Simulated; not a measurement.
# Ta2H: candidate structures, part 2 of 3

Aim: relax 2 candidate structures of Ta2H by the same steps and rank them by energy.

DFT PBE, scalar-relativistic, plane waves, PAW. The steps go on from the part before.

## (4) Changed: occupations.method tetrahedron_uncorrected, width left out

Contents of input.yaml:

```yaml
crystal:
  lattice:
    - [1.7118332081, -2.385004821, 0.0]
    - [1.7118332081, 2.385004821, 0.0]
    - [0.0, 0.0, 4.7987835389]
  atoms:
    - { symbol: Ta, position: [0.0, 0.5, 0.2643391343] }
    - { symbol: Ta, position: [0.5, 0.0, 0.7356608657] }
    - { symbol: H, position: [0.0, 0.0, 0.0] }
basis:
  ecutwfc: 420
kpoints:
  mp_grid: { grid: [16, 16, 10] }
hamiltonian:
  xc: pbe
scf:
  occupations: { method: tetrahedron_uncorrected }
output:
  forces: true
  eigenvalues: true
  stress: true
```

Launch:

```sh
$ dft run input.yaml --threads 1 --pin off --max-ram 2560MiB --backend cpu --events-out ev --progress --plain --runs-dir out
```

The log of the run, shortened:

```text
Warning: RAYON_NUM_THREADS=1 ignored (pool sized by the plan → 1); use --threads N
[...]
Pseudopotentials: kind: paw
Pseudopotential: Ta, paw, valence charge 13, recommended cutoff 420 eV (normal), Ta.paw
Pseudopotential: H, paw, valence charge 1, recommended cutoff 420 eV (normal), H.paw
Functional definition: PBE
[...]
Crystal: 3 atoms, lattice volume = 39.184 Å³
[...]
  atom   3  H      0.00000000     0.00000000     0.00000000
[...]
--- Stress (GPa, compression-positive) ---
        0.605407       0.000000       0.000000
        0.000000       0.127694       0.000000
        0.000000       0.000000       0.010004
  P = ⅓ Tr σ = 0.2477 GPa (2.477 kbar)
--- Band table (eV; the first three rows and the last of 438) ---
  k-point 0: bands = ["-49.8799", "-49.7913", "-16.9152", "-16.2445", "-15.9648", "-15.9628", "-15.9389", "-15.9052", "7.8675", "13.1282", "14.4810", "16.8613", "17.8102", "17.8211", "18.2750", "20.5970", "20.9664", "21.1184"]
[...]
```

It took 13 s on 1 thread of Intel Xeon 6975P-C (Granite Rapids), shared host; peak memory 0.59 GiB.

```csv
run,ending,energy change,pressure (GPa),gap (eV),force (eV/Å),cycles,time
step 3,converged,0,0.0,0.00,0.00,-,95 s
variant,converged,+9.9 meV/atom (σ→0),0.2,0.00,0.02,7,13 s
```

Changing the smearing moves the energy by +9.9 meV/atom (σ→0 values), and the largest force goes from 0.00 to 0.02 eV/Å.

## (5) Candidate B: structure listed in a database for this formula (P-4m2, No. 115)

The structure is tetragonal, space group P-4m2 (No. 115). The conventional cell has a = 3.372 Å, b = 3.372 Å, c = 3.410 Å, α = 90.00°, β = 90.00°, γ = 90.00°. Ta (site symmetry 2mm) is surrounded by 2 H at 1.90 Å. H (site symmetry -4m2) has 4 Ta at 1.90 Å as nearest neighbours.

```
Ta H
1.0
     3.37244    0.00000    0.00000
     0.00000    3.37244    0.00000
     0.00000    0.00000    3.41011
Ta H
2 1
Direct
  0.50000 0.00000 0.74132
  0.00000 0.50000 0.25868
  0.00000 0.00000 0.00000
```

## (6) Probe: one point at the start (candidate B)

Contents of input.yaml:

```yaml
crystal:
  lattice:
    - [3.3724355169, 0.0, 0.0]
    - [0.0, 3.3724355169, 0.0]
    - [0.0, 0.0, 3.41011164]
  atoms:
    - { symbol: Ta, position: [0.5, 0.0, 0.74132262] }
    - { symbol: Ta, position: [0.0, 0.5, 0.25867738] }
    - { symbol: H, position: [0.0, 0.0, 0.0] }
basis:
  ecutwfc: 420
kpoints:
  mp_grid: { grid: [6, 6, 6] }
hamiltonian:
  xc: pbe
scf:
  occupations: { method: gaussian, width: 0.1 }
  lower_state_search: "off"
output:
  forces: true
  stress: true
  eigenvalues: true
```

Launch:

```sh
$ dft run input.yaml --threads 1 --pin off --max-ram 2560MiB --backend cpu --events-out ev --progress --plain --runs-dir out
```

The log of the run, shortened:

```text
[...]
SCF converged after 6 iterations
Free energy (F): -19880.738024 eV
[...]
E sigma→0 (E₀):  -19880.734956 eV
Entropy (-TS):   -0.006136 eV (-2.045 meV/atom)
Fermi energy:    17.669135 eV
[...]
--- Forces (eV/Å), atoms counted from 1 ---
  atom   1  Ta    -0.00000000     0.00000000    -0.03897945
  atom   2  Ta     0.00000000     0.00000000     0.03897945
  atom   3  H      0.00000000     0.00000000     0.00000000
[...]
--- Stress (GPa, compression-positive) ---
        2.504104       0.000000      -0.000000
        0.000000       2.504104       0.000000
        0.000000       0.000000       1.966120
  P = ⅓ Tr σ = 2.3248 GPa (23.248 kbar)
--- Band table (eV; the first three rows and the last of 40) ---
  k-point 0: bands = ["-49.6533", "-49.5024", "-16.3970", "-16.3915", "-16.3915", "-15.7105", "-15.7105", "-15.7060", "7.7359", "12.7717", "13.9356", "17.9897", "17.9897", "18.2534", "20.8298", "21.0290", "22.2838", "23.6679"]
[...]
```

Run time: 1.1 s. Hardware: 1 thread of Intel Xeon 6975P-C (Granite Rapids), shared host; peak memory 0.34 GiB.

From the probe: pressure 2.3 GPa, largest force 0.04 eV/Å, gap on this mesh none (metal). By this gap the next run takes a mesh of 14×14×14.

## (7) The relaxation (candidate B)

Changes to input.yaml since step 6:

```diff
@@ -12,3 +12,3 @@
 kpoints:
-  mp_grid: { grid: [6, 6, 6] }
+  mp_grid: { grid: [14, 14, 14] }
 hamiltonian:
@@ -17,3 +17,2 @@
   occupations: { method: gaussian, width: 0.1 }
-  lower_state_search: "off"
 output:
@@ -22 +21,6 @@
   eigenvalues: true
+relax:
+  adjacent_minimum: "off"
+  f_tol: 0.01
+  max_steps: 80
+  cell: { stress_tol: 0.05 }
```

Launch:

```sh
$ dft run input.yaml --threads 1 --pin off --max-ram 2560MiB --backend cpu --events-out ev --progress --plain --runs-dir out
```

The log of the run:

```text
Warning: RAYON_NUM_THREADS=1 ignored (pool sized by the plan → 1); use --threads N
[... 9 set-up lines as earlier in the session ...]
Crystal: 3 atoms, lattice volume = 38.784 Å³
Basis set: ecut = 420 eV, 747 PW (Γ), exchange–correlation on 48×48×48 points (8 copies of the dense FFT grid, shifted against one another)
Bands: 18, of which v1, the nominal top of the filled ones, is band 14 counted from 1 (13 counted from 0)
Symmetry: 8 space group operations
Space group: P-4m2 (ITA 115), of the structure as read, at distance tolerance 3.4e-5 Å
k-points: 288 of 2744 (time reversal used)
[... 8 set-up lines as earlier in the session ...]
SCF iter   1: F=—  HF=-19880.733382 eV  |F-HF|=—  |Δ(HF+E_count)|=         —  Δρ=4.20e-3  dr2=1.09e-2  ethr=1.77e-3  ⟨swp⟩=5.3  Hψ=23122  notcnv=0
preconditioner: auto → none  [metal: Δε(μ)=0.009 eV  Ē_g=5.843 eV  σ=0.100 eV  W_gap=0.05  n_scr=6 (ndim 8)  ℏωp=19.8 eV  f_vac=0.000  D(μ)=1.45/eV (n_scr^D=6)  sad-step TF]
SCF iter   2: F=—  HF=-19880.731913 eV  |F-HF|=—  |Δ(HF+E_count)|=   1.47e-3  Δρ=2.74e-3  dr2=4.89e-3  ethr=4.05e-5  ⟨swp⟩=1.2  Hψ=7693  notcnv=0
SCF iter   3: F=—  HF=-19880.730485 eV  |F-HF|=—  |Δ(HF+E_count)|=   1.43e-3  Δρ=4.51e-4  dr2=5.26e-5  ethr=1.81e-5  ⟨swp⟩=2.0  Hψ=6656  notcnv=0
SCF iter   4: F=—  HF=-19880.730503 eV  |F-HF|=—  |Δ(HF+E_count)|=   1.87e-5  Δρ=1.49e-4  dr2=4.20e-6  ethr=1.95e-7  ⟨swp⟩=2.0  Hψ=8428  notcnv=0
SCF iter   5: F=—  HF=-19880.730505 eV  |F-HF|=—  |Δ(HF+E_count)|=   1.86e-6  Δρ=2.76e-5  dr2=2.65e-7  ethr=1.56e-8  ⟨swp⟩=2.2  Hψ=8218  notcnv=0
SCF iter   6: F=-19880.730505 eV  HF=-19880.730505 eV  |F-HF|=2.63e-9  |Δ(HF+E_count)|=   3.75e-8  Δρ=6.06e-6  dr2=9.39e-9  ethr=3.70e-10  ⟨swp⟩=6.3  Hψ=22647  notcnv=0
SCF 1 converged in 6 iterations: F = -19880.730505 eV  dr2 = 9.39e-9
relax step   1: F+E_penalty+E_count = -19880.73050521 eV  Δ(F+E_penalty+E_count) = +0.000e0 eV  max|allowed force component| = 5.618e-2 eV/Å  Δτ_max = 0.0000 Å  P = +2.081 GPa  Ω = 38.784 Å³  (6 SCF iters, dr2 threshold 1.00e-7 eV, accepted)
Crystal: 3 atoms, lattice volume = 40.301 Å³
Basis set: ecut = 420 eV, 775 PW (Γ), exchange–correlation on 48×48×48 points (8 copies of the dense FFT grid, shifted against one another)
[... 2 set-up lines as earlier in the session ...]
iter 1 solved again at ethr=7.83e-6 eV; its pass at ethr=3.10e-3 eV (dr2=2.11e-3 eV) is discarded
SCF iter   1: F=—  HF=-19880.713311 eV  |F-HF|=—  |Δ(HF+E_count)|=         —  Δρ=2.39e-3  dr2=2.09e-3  ethr=7.83e-6  ⟨swp⟩=2.2  Hψ=35879  notcnv=0
preconditioner: auto → none  [metal: Δε(μ)=0.003 eV  Ē_g=5.637 eV  σ=0.100 eV  W_gap=0.02  n_scr=6 (ndim 8)  ℏωp=19.4 eV  f_vac=0.000  D(μ)=1.46/eV (n_scr^D=6)]
SCF iter   2: F=—  HF=-19880.712803 eV  |F-HF|=—  |Δ(HF+E_count)|=   5.08e-4  Δρ=8.76e-4  dr2=1.45e-4  ethr=7.75e-6  ⟨swp⟩=2.0  Hψ=6727  notcnv=0
SCF iter   3: F=—  HF=-19880.712869 eV  |F-HF|=—  |Δ(HF+E_count)|=   6.67e-5  Δρ=3.13e-4  dr2=1.72e-5  ethr=5.36e-7  ⟨swp⟩=2.6  Hψ=8319  notcnv=0
SCF iter   4: F=—  HF=-19880.712878 eV  |F-HF|=—  |Δ(HF+E_count)|=   8.85e-6  Δρ=6.42e-5  dr2=9.27e-7  ethr=6.36e-8  ⟨swp⟩=2.1  Hψ=6954  notcnv=0
iter 5 did not close the SCF: its close was put off for the readings that it lacked (scf_convergence_deferred on its scf_iter line)
SCF iter   5: F=-19880.712879 eV  HF=-19880.712879 eV  |F-HF|=2.34e-9  |Δ(HF+E_count)|=   3.87e-7  Δρ=1.10e-5  dr2=2.85e-8  ethr=3.43e-9  ⟨swp⟩=2.5  Hψ=7675  notcnv=0
SCF iter   6: F=-19880.712879 eV  HF=-19880.712879 eV  |F-HF|=1.02e-10  |Δ(HF+E_count)|=   8.67e-9  Δρ=1.73e-6  dr2=3.80e-10  ethr=1.05e-10  ⟨swp⟩=2.0  Hψ=16565  notcnv=0
SCF 2 converged in 6 iterations: F = -19880.712879 eV  dr2 = 3.80e-10
relax step   2: F+E_penalty+E_count = -19880.71287868 eV  Δ(F+E_penalty+E_count) = +1.763e-2 eV  max|allowed force component| = 7.985e-2 eV/Å  Δτ_max = 0.0004 Å  P = -5.235 GPa  Ω = 40.301 Å³  energy of the carried Pulay correction = -1.095e-3 eV  (6 SCF iters, dr2 threshold 3.00e-7 eV, rejected (line search))
Crystal: 3 atoms, lattice volume = 39.208 Å³
iter 1 solved again at ethr=3.29e-6 eV; its pass at ethr=3.10e-3 eV (dr2=8.88e-4 eV) is discarded
SCF iter   1: F=—  HF=-19880.733344 eV  |F-HF|=—  |Δ(HF+E_count)|=         —  Δρ=1.60e-3  dr2=8.50e-4  ethr=3.29e-6  ⟨swp⟩=2.5  Hψ=35203  notcnv=0
preconditioner: auto → none  [metal: Δε(μ)=0.010 eV  Ē_g=5.784 eV  σ=0.100 eV  W_gap=0.05  n_scr=6 (ndim 8)  ℏωp=19.7 eV  f_vac=0.000  D(μ)=1.43/eV (n_scr^D=6)]
SCF iter   2: F=—  HF=-19880.733148 eV  |F-HF|=—  |Δ(HF+E_count)|=   1.96e-4  Δρ=5.89e-4  dr2=6.01e-5  ethr=3.15e-6  ⟨swp⟩=2.0  Hψ=6657  notcnv=0
SCF iter   3: F=—  HF=-19880.733193 eV  |F-HF|=—  |Δ(HF+E_count)|=   4.51e-5  Δρ=1.88e-4  dr2=5.45e-6  ethr=2.23e-7  ⟨swp⟩=2.7  Hψ=8080  notcnv=0
SCF iter   4: F=—  HF=-19880.733198 eV  |F-HF|=—  |Δ(HF+E_count)|=   4.72e-6  Δρ=3.82e-5  dr2=3.64e-7  ethr=2.02e-8  ⟨swp⟩=2.2  Hψ=7277  notcnv=0
SCF iter   5: F=—  HF=-19880.733198 eV  |F-HF|=—  |Δ(HF+E_count)|=   2.30e-7  Δρ=7.27e-6  dr2=1.37e-8  ethr=1.35e-9  ⟨swp⟩=2.6  Hψ=8166  notcnv=0
SCF iter   6: F=—  HF=-19880.733198 eV  |F-HF|=—  |Δ(HF+E_count)|=   2.74e-9  Δρ=1.05e-6  dr2=1.39e-10  ethr=5.08e-11  ⟨swp⟩=2.4  Hψ=7725  notcnv=0
SCF iter   7: F=-19880.733198 eV  HF=-19880.733198 eV  |F-HF|=7.28e-12  |Δ(HF+E_count)|=  5.09e-11  Δρ=1.10e-7  dr2=2.90e-12  ethr=1.00e-12  ⟨swp⟩=6.2  Hψ=22539  notcnv=0
SCF 3 converged in 7 iterations: F = -19880.733198 eV  dr2 = 2.90e-12
relax step   3: F+E_penalty+E_count = -19880.73319766 eV  Δ(F+E_penalty+E_count) = -2.692e-3 eV  max|allowed force component| = 2.025e-2 eV/Å  Δτ_max = 0.0023 Å  P = -0.093 GPa  Ω = 39.208 Å³  energy of the carried Pulay correction = -3.101e-4 eV  (7 SCF iters, accepted)
Crystal: 3 atoms, lattice volume = 39.193 Å³
iter 1 solved again at ethr=7.08e-9 eV; its pass at ethr=3.10e-3 eV (dr2=1.91e-6 eV) is discarded
SCF iter   1: F=—  HF=-19880.733203 eV  |F-HF|=—  |Δ(HF+E_count)|=         —  Δρ=8.06e-5  dr2=1.48e-6  ethr=7.08e-9  ⟨swp⟩=2.4  Hψ=31380  notcnv=0
preconditioner: auto → none  [metal: Δε(μ)=0.006 eV  Ē_g=5.783 eV  σ=0.100 eV  W_gap=0.03  n_scr=6 (ndim 8)  ℏωp=19.7 eV  f_vac=0.000  D(μ)=1.42/eV (n_scr^D=6)]
SCF iter   2: F=—  HF=-19880.733230 eV  |F-HF|=—  |Δ(HF+E_count)|=   2.71e-5  Δρ=3.69e-5  dr2=1.99e-7  ethr=5.49e-9  ⟨swp⟩=2.0  Hψ=6693  notcnv=0
iter 3 did not close the SCF: its close was put off for the readings that it lacked (scf_convergence_deferred on its scf_iter line)
SCF iter   3: F=-19880.733230 eV  HF=-19880.733230 eV  |F-HF|=4.91e-9  |Δ(HF+E_count)|=   1.83e-8  Δρ=1.20e-5  dr2=2.65e-8  ethr=7.37e-10  ⟨swp⟩=2.5  Hψ=8471  notcnv=0
iter 4 did not close the SCF: its close was put off for the readings that it lacked (scf_convergence_deferred on its scf_iter line)
SCF iter   4: F=-19880.733230 eV  HF=-19880.733230 eV  |F-HF|=3.64e-11  |Δ(HF+E_count)|=  1.78e-10  Δρ=1.41e-6  dr2=2.92e-10  ethr=9.80e-11  ⟨swp⟩=2.0  Hψ=6843  notcnv=0
iter 5 did not close the SCF: its close was put off for the readings that it lacked (scf_convergence_deferred on its scf_iter line)
SCF iter   5: F=-19880.733230 eV  HF=-19880.733230 eV  |F-HF|=7.28e-12  |Δ(HF+E_count)|=  8.00e-11  Δρ=2.17e-7  dr2=9.08e-12  ethr=1.08e-12  ⟨swp⟩=2.5  Hψ=7880  notcnv=0
SCF iter   6: F=-19880.733230 eV  HF=-19880.733230 eV  |F-HF|=1.09e-11  |Δ(HF+E_count)|=  2.18e-11  Δρ=5.96e-8  dr2=4.98e-13  ethr=1.00e-12  ⟨swp⟩=1.0  Hψ=11520  notcnv=0
SCF 4 converged in 6 iterations: F = -19880.733230 eV  dr2 = 4.98e-13
relax step   4: F+E_penalty+E_count = -19880.73322975 eV  Δ(F+E_penalty+E_count) = -3.209e-5 eV  max|allowed force component| = 4.767e-3 eV/Å  Δτ_max = 0.0006 Å  P = -0.028 GPa  Ω = 39.193 Å³  energy of the carried Pulay correction = -2.995e-4 eV  (6 SCF iters, dr2 threshold 4.29e-8 eV, accepted)
[... 1 set-up line as earlier in the session ...]
iter 1 solved again at ethr=1.04e-7 eV; its pass at ethr=3.10e-3 eV (dr2=2.81e-5 eV) is discarded
SCF iter   1: F=—  HF=-19880.733485 eV  |F-HF|=—  |Δ(HF+E_count)|=         —  Δρ=1.72e-4  dr2=2.70e-7  ethr=1.04e-7  ⟨swp⟩=3.2  Hψ=36303  notcnv=0
SCF iter   2: F=—  HF=-19880.733530 eV  |F-HF|=—  |Δ(HF+E_count)|=   4.44e-5  Δρ=8.62e-5  dr2=6.66e-8  ethr=1.00e-9  ⟨swp⟩=2.2  Hψ=6908  notcnv=0
SCF iter   3: F=—  HF=-19880.733535 eV  |F-HF|=—  |Δ(HF+E_count)|=   5.61e-6  Δρ=1.07e-6  dr2=5.86e-10  ethr=2.47e-10  ⟨swp⟩=2.0  Hψ=5465  notcnv=0
iter 4 did not close the SCF: its close was put off for the readings that it lacked (scf_convergence_deferred on its scf_iter line)
SCF iter   4: F=-19880.733535 eV  HF=-19880.733535 eV  |F-HF|=1.09e-11  |Δ(HF+E_count)|=  1.31e-10  Δρ=2.96e-7  dr2=1.39e-11  ethr=2.17e-12  ⟨swp⟩=2.1  Hψ=7990  notcnv=0
iter 5 did not close the SCF: its close was put off for the readings that it lacked (scf_convergence_deferred on its scf_iter line)
SCF iter   5: F=-19880.733535 eV  HF=-19880.733535 eV  |F-HF|=7.28e-12  |Δ(HF+E_count)|=  7.28e-12  Δρ=6.79e-8  dr2=3.92e-13  ethr=1.00e-12  ⟨swp⟩=1.0  Hψ=5184  notcnv=0
iter 6 did not close the SCF: its close was put off for the readings that it lacked (scf_convergence_deferred on its scf_iter line)
SCF iter   6: F=-19880.733535 eV  HF=-19880.733535 eV  |F-HF|=3.64e-12  |Δ(HF+E_count)|=  1.09e-11  Δρ=1.54e-8  dr2=5.21e-14  ethr=1.00e-12  ⟨swp⟩=1.0  Hψ=5184  notcnv=0
iter 7 did not close the SCF: its close was put off for the readings that it lacked (scf_convergence_deferred on its scf_iter line)
SCF iter   7: F=-19880.733535 eV  HF=-19880.733535 eV  |F-HF|=2.55e-11  |Δ(HF+E_count)|=  2.18e-11  Δρ=3.41e-9  dr2=1.72e-15  ethr=1.00e-12  ⟨swp⟩=1.0  Hψ=5184  notcnv=0
SCF iter   8: F=-19880.733535 eV  HF=-19880.733535 eV  |F-HF|=1.09e-11  |Δ(HF+E_count)|=  1.46e-11  Δρ=6.72e-10  dr2=1.19e-16  ethr=1.00e-12  ⟨swp⟩=2.8  Hψ=15173  notcnv=0
SCF 5 converged in 8 iterations: F = -19880.733535 eV  dr2 = 1.19e-16
relax step   5: F+E_penalty+E_count = -19880.73353519 eV  Δ(F+E_penalty+E_count) = -3.054e-4 eV  max|allowed force component| = 4.744e-3 eV/Å  Δτ_max = 0.0000 Å  P = -0.021 GPa  Ω = 39.193 Å³  stress off target by 3.83e-2 GPa  SCF on the basis re-selected at this cell (its energy is not comparable with the rows above)  (8 SCF iters)
basis re-selected at this cell: Δ(F+E_penalty+E_count) = -3.054e-4 eV, ΔP = +0.008 GPa vs the last step (what re-selecting the basis moved, of the pressure what is left beyond the Pulay correction that the steps carried, after the strain that the cell walked since its last selection, with what the two solves' SCF thresholds leave and, on support functions, any second-order correction that the steps lacked; it is no measure of the basis error at this ecutwfc). This SCF's stress stands 3.83e-2 GPa from its target on what of the cell is left free (relax.cell.stress_tol is 5.00e-2 GPa) and its largest allowed force component is 4.74e-3 eV/Å (relax.f_tol is 1.00e-2 eV/Å): within both
SCF converged after 8 iterations
Free energy (F): -19880.733535 eV
Harris-Foulkes:  -19880.733535 eV  (|F-HF|=1.09e-11)
Internal energy: -19880.726429 eV  (E = F + TS)
E sigma→0 (E₀):  -19880.729982 eV
Entropy (-TS):   -0.007106 eV (-2.369 meV/atom)
Fermi energy:    17.493824 eV
--- Per-component energies (eV) ---
  E_band       = -234.973244
  E_kinetic    = 746.316406
  E_local      = -1163.708840  (includes V_loc(G=0)·N_el)
  E_nonlocal   = 30.151926
  E_hartree    = 399.799846
  E_xc         = -446.514420
  E_vxc        = -420.546783  (∫ρ·V_xc dr)
  E_paw        = -16793.787607  (= ΣΔE_a)
  E_vpaw       = -226.784613  (= ΣTr[D̂ρ^β])
  E_aug_tail   = -0.001033  (compensation charges beyond the density's cutoff)
  E_ewald      = -2652.982707
  E_smearing   = -0.007106  (= −TS)
  E_closure    = 0.000000  (closes the sum)
  Σ components = -19880.733535   (vs F -19880.733535, Δ=0.00e0)
--- Forces (eV/Å), atoms counted from 1 ---
  atom   1  Ta    -0.00000000     0.00000000    -0.00474412
  atom   2  Ta     0.00000000     0.00000000     0.00474412
  atom   3  H     -0.00000000     0.00000000    -0.00000000
  max |Σ_I F_I| component: 1.76e-16 eV/Å
--- Stress (GPa, compression-positive) ---
       -0.038288       0.000000      -0.000000
        0.000000      -0.038288       0.000000
       -0.000000       0.000000       0.013975
  P = ⅓ Tr σ = -0.0209 GPa (-0.209 kbar)
--- Band table (eV; the first three rows and the last of 288) ---
  k-point 0: bands = ["-49.8841", "-49.7398", "-16.6214", "-16.6073", "-16.6073", "-15.9518", "-15.9518", "-15.9471", "7.5969", "12.6275", "13.7787", "17.7679", "17.7679", "18.0857", "20.5537", "20.8397", "21.9326", "23.3883"]
  k-point 1: bands = ["-49.8821", "-49.7414", "-16.6201", "-16.5995", "-16.5995", "-15.9634", "-15.9592", "-15.9592", "7.6760", "12.6813", "13.8447", "17.7561", "17.7561", "18.1338", "20.1365", "20.9792", "21.9604", "22.7409"]
  k-point 2: bands = ["-49.8763", "-49.7460", "-16.6154", "-16.5766", "-16.5766", "-16.0102", "-15.9809", "-15.9809", "7.9063", "12.8379", "14.0216", "17.7293", "17.7293", "18.2772", "19.3845", "21.1808", "21.7612", "21.7612"]
  k-point 287: bands = ["-49.7961", "-49.7961", "-16.5606", "-16.5211", "-16.4028", "-16.3930", "-16.3930", "-16.2790", "11.0231", "15.9125", "15.9125", "16.0715", "16.1438", "16.3874", "21.6807", "21.6807", "21.8866", "21.8866"]
--- Relaxed structure (4 steps of the walk, 3 accepted, 1 SCFs on fresh bases) ---
  F+E_penalty+E_count = -19880.73353519 eV   max|allowed force component| = 4.744e-3 eV/Å   (the final SCF, on the basis selected at the relaxed cell)
  cell:  # Å, volume = 39.1935 Å³
    - [3.3781730070820672, 0.0, 7.555317823927242e-34]
    - [0.0, 3.3781730070820672, 0.0]
    - [7.639724207078956e-34, 0.0, 3.434392086422505]
  atoms:
    - { symbol: Ta, position: [0.5000000000000001, 0.0, 0.7404597720556385] }
    - { symbol: Ta, position: [1.4276996066611122e-35, 0.5000000000000001, 0.2595402279443616] }
    - { symbol: H, position: [-3.2123241149874995e-35, 0.0, 1.0597914740463886e-20] }
```

It took 51 s on 1 thread of Intel Xeon 6975P-C (Granite Rapids), shared host; peak memory 0.53 GiB.

Step by step:

```
step  energy from step 1 (eV/cell)  largest force component (eV/Å)  pressure (GPa)  volume (Å³)
   1                        0.0000                          0.0562            2.08        38.78
   2                        0.0176                          0.0798           -5.24        40.30
   3                       -0.0027                          0.0203           -0.09        39.21
   4                       -0.0027                          0.0048           -0.03        39.19
   5                       -0.0030                          0.0047           -0.02        39.19
```

Step 1 is the start. Step 5 repeats the geometry before it on a plane-wave basis chosen anew for that cell, so its energy need not be comparable with the rows above. Step 2 was tried and not accepted.

|  | before | after | change |
| --- | --- | --- | --- |
| a (Å) | 3.372 | 3.378 | +0.2 % |
| b (Å) | 3.372 | 3.378 | +0.2 % |
| c (Å) | 3.410 | 3.434 | +0.7 % |
| volume (Å³/atom) | 12.93 | 13.06 | +1.1 % |
| shortest distance (Å) | 1.903 | 1.910 | +0.4 % |
| space group (0.01 Å) | P-4m2 | P-4m2 | same |

The run keeps the 8 symmetry operations of the start, so it could not have lowered the symmetry.

## (8) A run with other settings

Contents of input.yaml:

```yaml
crystal:
  lattice:
    - [3.3781730071, 0.0, 0.0]
    - [0.0, 3.3781730071, 0.0]
    - [0.0, 0.0, 3.4343920864]
  atoms:
    - { symbol: Ta, position: [0.5, 0.0, 0.7404597721] }
    - { symbol: Ta, position: [0.0, 0.5, 0.2595402279] }
    - { symbol: H, position: [0.0, 0.0, 0.0] }
kpoints:
  mp_grid: { grid: [14, 14, 14] }
hamiltonian:
  xc: revpbe
scf:
  occupations: { method: gaussian, width: 0.1 }
  convergence: { dr2_threshold: 0.0001 }
output:
  forces: true
  eigenvalues: true
  stress: true
```

Launch:

```sh
$ dft run input.yaml --threads 1 --pin off --max-ram 2560MiB --backend cpu --events-out ev --progress --plain --runs-dir out
```

The log of the run, shortened:

```text
Warning: scf.convergence.dr2_threshold = 1e-4 eV is looser than this run's default, which is 1e-7 eV or tighter. The error in the forces grows as the threshold's square root, so leave the key out unless less accurate forces are enough
Warning: output.stress: scf.convergence.dr2_threshold = 1e-4 eV is looser than the 3e-10 eV advised for a printed stress (1e-10 eV for each atom of the cell: 3). What an SCF threshold leaves in a stress goes as its square root, and in the free energy as the threshold itself, and one [...]
Warning: RAYON_NUM_THREADS=1 ignored (pool sized by the plan → 1); use --threads N
[...]
[... 1 set-up line as earlier in the session ...]
[...]
E sigma→0 (E₀):  -19898.616609 eV
Entropy (-TS):   -0.007075 eV (-2.358 meV/atom)
Fermi energy:    17.560924 eV
[...]
--- Forces (eV/Å), atoms counted from 1 ---
  atom   1  Ta    -0.00000000     0.00000000     0.00058613
  atom   2  Ta     0.00000000     0.00000000    -0.00058613
  atom   3  H      0.00000000     0.00000000     0.00000000
[...]
--- Stress (GPa, compression-positive) ---
        2.244023       0.000000       0.000000
        0.000000       2.244023       0.000000
       -0.000000       0.000000       2.296736
  P = ⅓ Tr σ = 2.2616 GPa (22.616 kbar)
--- Band table (eV; the first three rows and the last of 288) ---
  k-point 0: bands = ["-49.8455", "-49.7017", "-16.5765", "-16.5619", "-16.5619", "-15.9086", "-15.9086", "-15.9044", "7.6504", "12.6928", "13.8499", "17.8433", "17.8433", "18.1615", "20.6380", "20.9171", "21.9794", "23.4598"]
[...]
```

It took 6.8 s on 1 thread of Intel Xeon 6975P-C (Granite Rapids), shared host; peak memory 0.49 GiB.

[end of part 2 of 3]
